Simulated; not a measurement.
# TaCo (Pm-3m): further runs

One crystal, TaCo, is run at these levels: PBEsol; tasks: single point, equation of state.

All numbers are computed with an electronic-structure code; they aren't measurements. Logs are shortened: lines on timing, memory, paths and dates and some standing lists are left out, and cuts for length are marked.

### 1 Starting point

It takes space group Pm-3m (No. 221, cubic). The conventional cell has a = 3.068 Å, b = 3.068 Å, c = 3.068 Å, α = 90.00°, β = 90.00°, γ = 90.00°. Ta (site symmetry m-3m) is surrounded by 8 Co at 2.66 Å. Co (site symmetry m-3m) is surrounded by 8 Ta at 2.66 Å.

The cell comes from a database or a generator and needn't be the stable form of this composition.

### 2 Single point, PBEsol, collinear spin, ferromagnetic start, 13.58 Å³/atom (volume scaled by 0.94)

input.yaml

```yaml
crystal:
  lattice:
    - [3.0057610364, 0.0, 0.0]
    - [0.0, 3.0057610364, 0.0]
    - [0.0, 0.0, 3.0057610364]
  atoms:
    - { symbol: Ta, position: [0.0, 0.0, 0.0] }
    - { symbol: Co, position: [0.5, 0.5, 0.5], spin: 2.0 }
kpoints:
  mp_grid: { grid: [9, 9, 9] }
scf:
  occupations: { method: fermi_dirac, width: 0.05 }
hamiltonian:
  xc: pbesol
  pseudopotentials: { kind: all_electron, lapw: { basis_error: 0.001 } }
magnetization:
  spin_polarized: true
output:
  forces: true
  stress: true
  eigenvalues: true
```

Potentials or basis: all-electron LAPW, scalar-relativistic.

Launch:

```console
$ dft run input.yaml --threads 2 --pin off --max-ram 6144MiB --backend cpu --events-out ev --progress --plain --runs-dir out
```

The program printed:

```text
Warning: RAYON_NUM_THREADS=2 ignored (pool sized by the plan → 2); use --threads N
LAPW: plane waves up to 8.936 Å⁻¹, error target 1.0e-3 eV per atom; small_component_spin mean_spin; Co in spheres of 1.252 Å, 17 of its electrons in bands, Dirac shells []; Ta in spheres of 1.351 Å, 43 of its electrons in bands, Dirac shells [] (how accurate: hamiltonian.pseudopotentials.lapw.basis_error, Limitations)
Engine: dft, x86_64-unknown-linux-gnu
Pseudopotentials: kind: all_electron
Pseudopotential: Ta, LAPW, valence charge 43, lapw/all_electron/scalar/gaussian/Ta, Koelling and Harmon's equation, gaussian nucleus
Pseudopotential: Co, LAPW, valence charge 17, lapw/all_electron/scalar/gaussian/Co, Koelling and Harmon's equation, gaussian nucleus
Functional definition: PBEsol
  exchange = pbesol_x
  correlation = pbesol_c
Crystal: 2 atoms, lattice volume = 27.156 Å³
Basis set: ecut = 304.20570571584045 eV, 341 PW (Γ), exchange–correlation at level 2
Bands: 38, of which v1, the nominal top of the filled ones, is band 30 counted from 1 (29 counted from 0)
Symmetry: 48 space group operations
Space group: Pm-3m (ITA 221), of the structure as read, at distance tolerance 3.0e-5 Å
Magnetic group: BNS 221.92 (UNI 1594), of the structure as read, at distance tolerance 3.0e-5 Å
k-points: 35 of 729
Non-local potential: Ta, projectors of the file, none
Non-local potential: Co, projectors of the file, none
Initial density: superposition of atomic densities (chi_scale 0.1, normalization cell)
Starting moments: Σ|m| = 2 μB on 1 of 2 sites
Initial wavefunctions: plane waves of lowest kinetic energy (no species holds an atomic orbital)
Functional: x = pbesol(κ = 0.804, μ = 0.12345679012345678), c = pbesol(β = 0.046)
iter 1 solved again at ethr=2.86e-3 eV; its pass at ethr=1.00e-1 eV (dr2=1.72e0 eV) is discarded
SCF iter   1: F=—  HF=-462328.831042 eV  |F-HF|=—  |Δ(HF+E_count)|=         —  Δρ=6.65e-2 (↑3.37e-2 ↓6.65e-2)  dr2=1.72e0  dr2_m=4.62e-1  M=0.614 μB ∫|m|=0.626 μB  β_m=0.30  ethr=2.86e-3  ⟨swp⟩=2.0  Hψ=16235  notcnv=0
Mixer restart at iter 1: flushing history
preconditioner: auto → Kerker (q_TF=auto, 3.114 Å⁻¹)  [metal: Δε(μ)=0.019 eV  Ē_g=21.088 eV  σ=0.050 eV  W_gap=0.09  n_scr=18 (ndim 8)  ℏωp=41.5 eV  f_vac=0.000  D(μ)=1.72/eV (n_scr^D=18)]
spin=Collinear: Kerker preconditioning applied to the charge; magnetization (m = ρ↑ − ρ↓) channel mixes plain (no charge-response kernel on spin).
SCF iter   2: F=—  HF=-462328.272457 eV  |F-HF|=—  |Δ(HF+E_count)|=   5.59e-1  Δρ=3.79e-2 (↑2.28e-2 ↓3.79e-2)  dr2=4.65e-1  dr2_m=1.79e-1  M=0.753 μB ∫|m|=0.760 μB  β_m=0.48  ethr=2.86e-3  ⟨swp⟩=2.0  Hψ=7981  notcnv=0
SCF iter   3: F=—  HF=-462328.275404 eV  |F-HF|=—  |Δ(HF+E_count)|=   2.95e-3  Δρ=3.31e-2 (↑1.25e-2 ↓3.31e-2)  dr2=7.13e-1  dr2_m=6.73e-2  M=0.523 μB ∫|m|=0.529 μB  β_m=0.42  ethr=7.74e-4  ⟨swp⟩=2.0  Hψ=7979  notcnv=0
iter 4 solved again at ethr=9.93e-6 eV; its pass at ethr=7.74e-4 eV (dr2=5.96e-3 eV) is discarded
SCF iter   4: F=—  HF=-462327.973374 eV  |F-HF|=—  |Δ(HF+E_count)|=   3.02e-1  Δρ=4.35e-3 (↑3.28e-3 ↓4.35e-3)  dr2=5.96e-3  dr2_m=1.43e-3  M=0.798 μB ∫|m|=0.806 μB  β_m=0.47  ethr=9.93e-6  ⟨swp⟩=2.0  Hψ=13013  notcnv=0
SCF iter   5: F=—  HF=-462327.987551 eV  |F-HF|=—  |Δ(HF+E_count)|=         —  Δρ=3.09e-3 (↑2.29e-3 ↓3.09e-3)  dr2=1.34e-2  dr2_m=1.08e-4  M=0.753 μB ∫|m|=0.761 μB  β_m=0.52  ethr=9.93e-6  ⟨swp⟩=2.2  Hψ=7714  notcnv=0
the basis was enlarged: its passes take 478.0 KiB over the memory plan, 2 of 2 planned eigensolver slots
SCF iter   6: F=—  HF=-462327.990162 eV  |F-HF|=—  |Δ(HF+E_count)|=   2.61e-3  Δρ=2.31e-3 (↑2.31e-3 ↓2.11e-3)  dr2=9.57e-3  dr2_m=1.15e-4  M=0.776 μB ∫|m|=0.783 μB  β_m=0.76  ethr=9.93e-6  ⟨swp⟩=2.0  Hψ=7653  notcnv=0
SCF iter   7: F=—  HF=-462327.990601 eV  |F-HF|=—  |Δ(HF+E_count)|=   4.40e-4  Δρ=2.46e-3 (↑2.46e-3 ↓2.18e-3)  dr2=8.83e-4  dr2_m=1.21e-3  M=0.872 μB ∫|m|=0.880 μB  β_m=0.31  ethr=9.93e-6  ⟨swp⟩=2.0  Hψ=7466  notcnv=0  recentre
[... 31 lines left out ...]
SCF iter  38: F=—  HF=-462327.996755 eV  |F-HF|=—  |Δ(HF+E_count)|=   1.14e-2  Δρ=1.69e-3 (↑1.69e-3 ↓1.27e-3)  dr2=1.72e-4  dr2_m=5.19e-4  M=1.192 μB ∫|m|=1.203 μB  β_m=0.06  ethr=1.21e-7  ⟨swp⟩=3.3  Hψ=8500  notcnv=0
SCF iter  39: F=—  HF=-462327.999275 eV  |F-HF|=—  |Δ(HF+E_count)|=   2.52e-3  Δρ=2.15e-3 (↑1.37e-3 ↓2.15e-3)  dr2=1.26e-3  dr2_m=6.50e-4  M=1.257 μB ∫|m|=1.268 μB  β_m=0.40  ethr=1.21e-7  ⟨swp⟩=3.0  Hψ=7926  notcnv=0
SCF iter  40: F=—  HF=-462327.997186 eV  |F-HF|=—  |Δ(HF+E_count)|=   2.09e-3  Δρ=1.41e-3 (↑1.41e-3 ↓1.12e-3)  dr2=2.55e-4  dr2_m=3.69e-4  M=1.423 μB ∫|m|=1.438 μB  β_m=0.45  ethr=1.21e-7  ⟨swp⟩=3.0  Hψ=8426  notcnv=0
SCF iter  41: F=—  HF=-462327.997464 eV  |F-HF|=—  |Δ(HF+E_count)|=   2.78e-4  Δρ=4.19e-4 (↑4.19e-4 ↓2.21e-4)  dr2=1.50e-4  dr2_m=1.04e-5  M=1.352 μB ∫|m|=1.366 μB  β_m=0.70  ethr=1.21e-7  ⟨swp⟩=3.0  Hψ=8124  notcnv=0
SCF iter  42: F=—  HF=-462327.997476 eV  |F-HF|=—  |Δ(HF+E_count)|=   1.16e-5  Δρ=1.66e-4 (↑1.66e-4 ↓1.54e-4)  dr2=5.55e-5  dr2_m=9.86e-8  M=1.340 μB ∫|m|=1.354 μB  β_m=0.69  ethr=1.21e-7  ⟨swp⟩=2.0  Hψ=7675  notcnv=0
SCF iter  43: F=—  HF=-462327.997468 eV  |F-HF|=—  |Δ(HF+E_count)|=   7.89e-6  Δρ=4.96e-5 (↑4.96e-5 ↓2.49e-5)  dr2=1.66e-6  dr2_m=1.58e-7  M=1.336 μB ∫|m|=1.350 μB  β_m=0.61  ethr=9.24e-8  ⟨swp⟩=2.0  Hψ=7675  notcnv=0
SCF iter  44: F=—  HF=-462327.997467 eV  |F-HF|=—  |Δ(HF+E_count)|=   1.45e-6  Δρ=2.00e-5 (↑2.00e-5 ↓1.93e-5)  dr2=1.52e-7  dr2_m=5.53e-8  M=1.334 μB ∫|m|=1.348 μB  β_m=0.80  ethr=2.77e-9  ⟨swp⟩=2.0  Hψ=7675  notcnv=0
SCF iter  45: F=—  HF=-462327.997467 eV  |F-HF|=—  |Δ(HF+E_count)|=   1.03e-7  Δρ=1.08e-5 (↑1.05e-5 ↓1.08e-5)  dr2=1.32e-8  dr2_m=2.39e-8  M=1.335 μB ∫|m|=1.349 μB  β_m=0.80  ethr=2.53e-10  ⟨swp⟩=2.2  Hψ=7690  notcnv=0
SCF iter  46: F=—  HF=-462327.997467 eV  |F-HF|=—  |Δ(HF+E_count)|=   1.65e-8  Δρ=6.47e-6 (↑3.18e-6 ↓6.47e-6)  dr2=3.49e-8  dr2_m=1.80e-9  M=1.334 μB ∫|m|=1.348 μB  β_m=0.90  ethr=2.20e-11  ⟨swp⟩=3.0  Hψ=8085  notcnv=0
iter 47 did not close the SCF: its close was put off for a basis of augmented plane waves that was refined there (scf_convergence_deferred on its scf_iter line)
SCF iter  47: F=-462327.997467 eV  HF=-462327.997467 eV  |F-HF|=1.55e-8  |Δ(HF+E_count)|=   6.17e-9  Δρ=2.43e-6 (↑1.14e-6 ↓2.43e-6)  dr2=4.90e-9  dr2_m=2.49e-10  M=1.334 μB ∫|m|=1.348 μB  β_m=0.95  ethr=2.20e-11  ⟨swp⟩=2.0  Hψ=7675  notcnv=0
SCF iter  48: F=—  HF=-462327.997528 eV  |F-HF|=—  |Δ(HF+E_count)|=         —  Δρ=2.45e-7 (↑2.45e-7 ↓1.98e-7)  dr2=6.28e-11  dr2_m=2.35e-12  M=1.335 μB ∫|m|=1.348 μB  β_m=0.95  ethr=9.20e-12 (applied; sched 8.16e-12)  ⟨swp⟩=2.0  Hψ=7675  notcnv=0
the basis was enlarged: its passes take 682.6 KiB over the memory plan, 2 of 2 planned eigensolver slots
SCF iter  49: F=-462327.997528 eV  HF=-462327.997528 eV  |F-HF|=5.82e-9  |Δ(HF+E_count)|=   1.47e-7  Δρ=2.36e-6 (↑2.36e-6 ↓1.79e-6)  dr2=2.26e-9  dr2_m=7.16e-10  M=1.335 μB ∫|m|=1.348 μB  ethr=9.37e-12 (applied; sched 1.00e-12)  ⟨swp⟩=2.5  Hψ=7736  notcnv=0
SCF 1 converged in 49 iterations: F = -462327.997528 eV  dr2 = 2.26e-9
at 2 of the mixer's solves, the last at iteration 9, it left a direction of its history that read negative out of its fit and stepped the other way along it
SCF converged after 49 iterations
Magnetization: 1.3348 μB (30.6674 up, 29.3326 down)
Absolute magnetization: 1.3485 μB (∫|ρ↑−ρ↓|)
Spin contamination: 0.0302 ħ² per cell (⟨S²⟩ above its minimum at these occupations)
Per-site moments (μB) at R_I (Å): [(0.19191262884209692, 1.3514886166012372), (1.1127240246605403, 1.2515767598379086)]
Free energy (F): -462327.997528 eV
Harris-Foulkes:  -462327.997528 eV  (|F-HF|=5.82e-9)
Internal energy: -462327.974170 eV  (E = F + TS)
E sigma→0 (E₀):  -462327.985849 eV
Entropy (-TS):   -0.023358 eV (-11.679 meV/atom)
Fermi energy:    24.786198 eV
--- Per-component energies (eV) ---
  E_band       = -4248.946704
  E_kinetic    = 512201.041838
  E_xc         = -10088.593256
  E_electrostatic = -964440.422751  (all electrons and nuclei)
  E_smearing   = -0.023358  (= −TS)
  E_closure    = 0.000000  (closes the sum)
  E_atoms      = -462308.348871  (free atoms, spherical and without spin; not in F)
  Σ components = -462327.997528   (vs F -462327.997528, Δ=0.00e0)
  Basis errors (estimates in eV, not in F): energy 2.6e-4 per atom: plane waves 2.3e-4 (1.2e-4 summed), levels above the bands 3.3e-124, relativity 3.1e-8, radial functions 3.0e-5, core shells 8.1e-8; eigenvalues (radial functions only) 3.2e-6; not estimated: angular momenta, meshes, grids; target (lapw.basis_error) 1.0e-3; muffin-tin radii Co 1.252 Å, Ta 1.351 Å
--- Forces (eV/Å), atoms counted from 1 ---
  atom   1  Ta    -0.00000000     0.00000000     0.00000000
  atom   2  Co    -0.00000000     0.00000000    -0.00000000
  max |Σ_I F_I| component: 9.33e-30 eV/Å
--- Stress (GPa, compression-positive) ---
        6.868166      -0.000000       0.000000
       -0.000000       6.868166      -0.000000
        0.000000      -0.000000       6.868166
  P = ⅓ Tr σ = 6.8682 GPa (68.682 kbar)
--- Band table (eV; the first three rows and the last of 70) ---
  k-point 0 ↑: bands = ["-370.0549", "-370.0549", "-370.0549", "-191.8331", "-191.8331", "-191.8331", "-191.8322", "-191.8322", "-70.8742", "-43.1636", "-34.2907", "-34.2907", "-34.2907", "-9.4932", "-9.4932", "-9.4932", "5.0797", "5.0797", "5.0797", "5.0927", "5.0947", "5.0947", "5.0947", "15.3818", "19.4260", "19.4260", "22.4171", "22.4171", "22.4171", "24.7684", "24.7684", "29.1256", "29.1256", "29.1256", "33.1143", "33.1143", "33.1143", "42.2286"]
  k-point 1 ↑: bands = ["-370.0549", "-370.0549", "-370.0549", "-191.8331", "-191.8331", "-191.8331", "-191.8322", "-191.8322", "-70.8741", "-43.1606", "-34.2928", "-34.2904", "-34.2904", "-9.5608", "-9.4885", "-9.4885", "5.0784", "5.0810", "5.0810", "5.0903", "5.0919", "5.0956", "5.0956", "15.6739", "19.5575", "19.6037", "22.4075", "22.4075", "22.4665", "24.6067", "24.8409", "28.3021", "28.3021", "29.0543", "32.2327", "34.1560", "34.1560", "40.6198"]
  k-point 2 ↑: bands = ["-370.0549", "-370.0549", "-370.0549", "-191.8331", "-191.8331", "-191.8331", "-191.8322", "-191.8322", "-70.8736", "-43.1529", "-34.2981", "-34.2897", "-34.2897", "-9.7289", "-9.4766", "-9.4766", "5.0753", "5.0797", "5.0834", "5.0834", "5.0898", "5.0990", "5.0990", "16.4852", "19.9382", "20.0344", "22.3952", "22.3952", "22.5964", "24.1440", "24.9169", "26.9410", "26.9410", "28.8686", "30.7621", "36.1575", "36.1575", "38.8952"]
  k-point 34 ↓: bands = ["-370.0490", "-370.0490", "-370.0490", "-191.8277", "-191.8277", "-191.8277", "-191.8217", "-191.8217", "-69.6039", "-42.9985", "-33.0747", "-33.0746", "-33.0746", "-9.7823", "-9.7822", "-9.7822", "5.0867", "5.1040", "5.1041", "5.1041", "5.1189", "5.1189", "5.1192", "21.0443", "21.2757", "21.2757", "22.4044", "22.4524", "22.4524", "24.6754", "24.6754", "30.1350", "30.1350", "30.9549", "32.3371", "34.0951", "34.0951", "37.2761"]
```

Wall time 47 s (2 threads of Intel Xeon Platinum 8488C (Sapphire Rapids), shared host); peak memory 0.54 GiB.

What came out:

| Quantity | Value |
| --- | --- |
| Free energy | -462327.9975 eV |
| Pressure | 6.9 GPa |
| Band gap on the k mesh | none (metal or under the smearing width) |
| Net moment | 1.33 μB per cell |
| Absolute moment | 1.35 μB per cell |
| Site moments | Ta +0.19; Co +1.11 μB |

### 3 Single point, PBEsol, collinear spin, ferromagnetic start, 13.87 Å³/atom (volume scaled by 0.96)

Edit input.yaml of step 2 so:

```diff
@@ -2,5 +2,5 @@
   lattice:
-    - [3.0057610364, 0.0, 0.0]
-    - [0.0, 3.0057610364, 0.0]
-    - [0.0, 0.0, 3.0057610364]
+    - [3.0269290651, 0.0, 0.0]
+    - [0.0, 3.0269290651, 0.0]
+    - [0.0, 0.0, 3.0269290651]
   atoms:
```

Potentials or basis: all-electron LAPW, scalar-relativistic.

Launch:

```console
$ dft run input.yaml --threads 2 --pin off --max-ram 6144MiB --backend cpu --events-out ev --progress --plain --runs-dir out
```

It took 23 s on 2 threads of Intel Xeon Platinum 8488C (Sapphire Rapids), shared host; peak memory 0.48 GiB.

It converged, with:

- Free energy: -462328.0144 eV
- Pressure: 2.6 GPa
- Band gap on the k mesh: none (metal or under the smearing width)
- Net moment: 1.55 μB per cell
- Absolute moment: 1.57 μB per cell
- Site moments: Ta +0.23; Co +1.29 μB

### 4 Single point, PBEsol, collinear spin, ferromagnetic start, 14.16 Å³/atom (volume scaled by 0.98)

Edit input.yaml of step 3 so:

```diff
@@ -2,5 +2,5 @@
   lattice:
-    - [3.0269290651, 0.0, 0.0]
-    - [0.0, 3.0269290651, 0.0]
-    - [0.0, 0.0, 3.0269290651]
+    - [3.0478050976, 0.0, 0.0]
+    - [0.0, 3.0478050976, 0.0]
+    - [0.0, 0.0, 3.0478050976]
   atoms:
```

Launch:

```console
$ dft run input.yaml --threads 2 --pin off --max-ram 6144MiB --backend cpu --events-out ev --progress --plain --runs-dir out
```

Run time: 20 s. Hardware: 2 threads of Intel Xeon Platinum 8488C (Sapphire Rapids), shared host; peak memory 0.52 GiB.

Results (log left out):

- Free energy: -462328.0160 eV
- Pressure: -1.7 GPa
- Band gap on the k mesh: none (metal or under the smearing width)
- Net moment: 1.66 μB per cell
- Absolute moment: 1.68 μB per cell
- Site moments: Ta +0.24; Co +1.38 μB

### 5 Single point, PBEsol, collinear spin, ferromagnetic start, 14.44 Å³/atom

Edit input.yaml of step 4 so:

```diff
@@ -2,5 +2,5 @@
   lattice:
-    - [3.0478050976, 0.0, 0.0]
-    - [0.0, 3.0478050976, 0.0]
-    - [0.0, 0.0, 3.0478050976]
+    - [3.068399, 0.0, 0.0]
+    - [0.0, 3.068399, 0.0]
+    - [0.0, 0.0, 3.068399]
   atoms:
```

Launch:

```console
$ dft run input.yaml --threads 2 --pin off --max-ram 6144MiB --backend cpu --events-out ev --progress --plain --runs-dir out
```

It took 20 s on 2 threads of Intel Xeon Platinum 8488C (Sapphire Rapids), shared host; peak memory 0.52 GiB.

It converged, with:

```
Free energy            : -462328.0023 eV
Pressure               : -5.8 GPa
Band gap on the k mesh : none (metal or under the smearing width)
Net moment             : 1.71 μB per cell
Absolute moment        : 1.73 μB per cell
Site moments           : Ta +0.25; Co +1.43 μB
```

### 6 Single point, PBEsol, collinear spin, ferromagnetic start, 14.73 Å³/atom (volume scaled by 1.02)

Edit input.yaml of step 5 so:

```diff
@@ -2,5 +2,5 @@
   lattice:
-    - [3.068399, 0.0, 0.0]
-    - [0.0, 3.068399, 0.0]
-    - [0.0, 0.0, 3.068399]
+    - [3.0887201154, 0.0, 0.0]
+    - [0.0, 3.0887201154, 0.0]
+    - [0.0, 0.0, 3.0887201154]
   atoms:
```

Potentials or basis: all-electron LAPW, scalar-relativistic.

Launch:

```console
$ dft run input.yaml --threads 2 --pin off --max-ram 6144MiB --backend cpu --events-out ev --progress --plain --runs-dir out
```

Run time: 19 s. Hardware: 2 threads of Intel Xeon Platinum 8488C (Sapphire Rapids), shared host; peak memory 0.53 GiB.

It converged, with:

```
Free energy            : -462327.9743 eV
Pressure               : -9.7 GPa
Band gap on the k mesh : none (metal or under the smearing width)
Net moment             : 1.74 μB per cell
Absolute moment        : 1.76 μB per cell
Site moments           : Ta +0.25; Co +1.46 μB
```

### 7 Single point, PBEsol, collinear spin, ferromagnetic start, 15.02 Å³/atom (volume scaled by 1.04)

Edit input.yaml of step 6 so:

```diff
@@ -2,5 +2,5 @@
   lattice:
-    - [3.0887201154, 0.0, 0.0]
-    - [0.0, 3.0887201154, 0.0]
-    - [0.0, 0.0, 3.0887201154]
+    - [3.1087773015, 0.0, 0.0]
+    - [0.0, 3.1087773015, 0.0]
+    - [0.0, 0.0, 3.1087773015]
   atoms:
```

Launch:

```console
$ dft run input.yaml --threads 2 --pin off --max-ram 6144MiB --backend cpu --events-out ev --progress --plain --runs-dir out
```

It took 17 s on 2 threads of Intel Xeon Platinum 8488C (Sapphire Rapids), shared host; peak memory 0.52 GiB.

The run converged. Its results:

```yaml
Free_energy: -462327.9331 eV
Pressure: -13.1 GPa
Band_gap_on_the_k_mesh: none (metal or under the smearing width)
Net_moment: 1.77 μB per cell
Absolute_moment: 1.79 μB per cell
Site_moments: Ta +0.25; Co +1.49 μB
```

### 8 Single point, PBEsol, collinear spin, ferromagnetic start, 15.31 Å³/atom (volume scaled by 1.06)

Edit input.yaml of step 7 so:

```diff
@@ -2,5 +2,5 @@
   lattice:
-    - [3.1087773015, 0.0, 0.0]
-    - [0.0, 3.1087773015, 0.0]
-    - [0.0, 0.0, 3.1087773015]
+    - [3.1285789647, 0.0, 0.0]
+    - [0.0, 3.1285789647, 0.0]
+    - [0.0, 0.0, 3.1285789647]
   atoms:
```

Launch:

```console
$ dft run input.yaml --threads 2 --pin off --max-ram 6144MiB --backend cpu --events-out ev --progress --plain --runs-dir out
```

Wall time 14 s (2 threads of Intel Xeon Platinum 8488C (Sapphire Rapids), shared host); peak memory 0.53 GiB.

Results (log left out):

* Free energy: -462327.8800 eV
* Pressure: -16.3 GPa
* Band gap on the k mesh: none (metal or under the smearing width)
* Net moment: 1.78 μB per cell
* Absolute moment: 1.80 μB per cell
* Site moments: Ta +0.24; Co +1.51 μB

### 9 Equation of state, PBEsol, collinear spin, ferromagnetic start

Potentials or basis: all-electron LAPW, scalar-relativistic.

No new run: the results of the series are fitted here.

Results:

```
Equilibrium volume : 14.03 Å³/atom (rough: see the caveat)
Bulk modulus       : 207 GPa (rough)
```

Energy against volume, from the lowest point:
```tsv
volume (Å³/atom)	energy (meV/atom)
13.578	9.24
13.867	0.82
14.156	0.00
14.445	6.85
14.733	20.87
15.022	41.46
15.311	68.01
```

Caveat: the fit is doubtful: noisy points or a state that changes with volume. Spin-orbit coupling is left out, which matters for the levels of Ta.
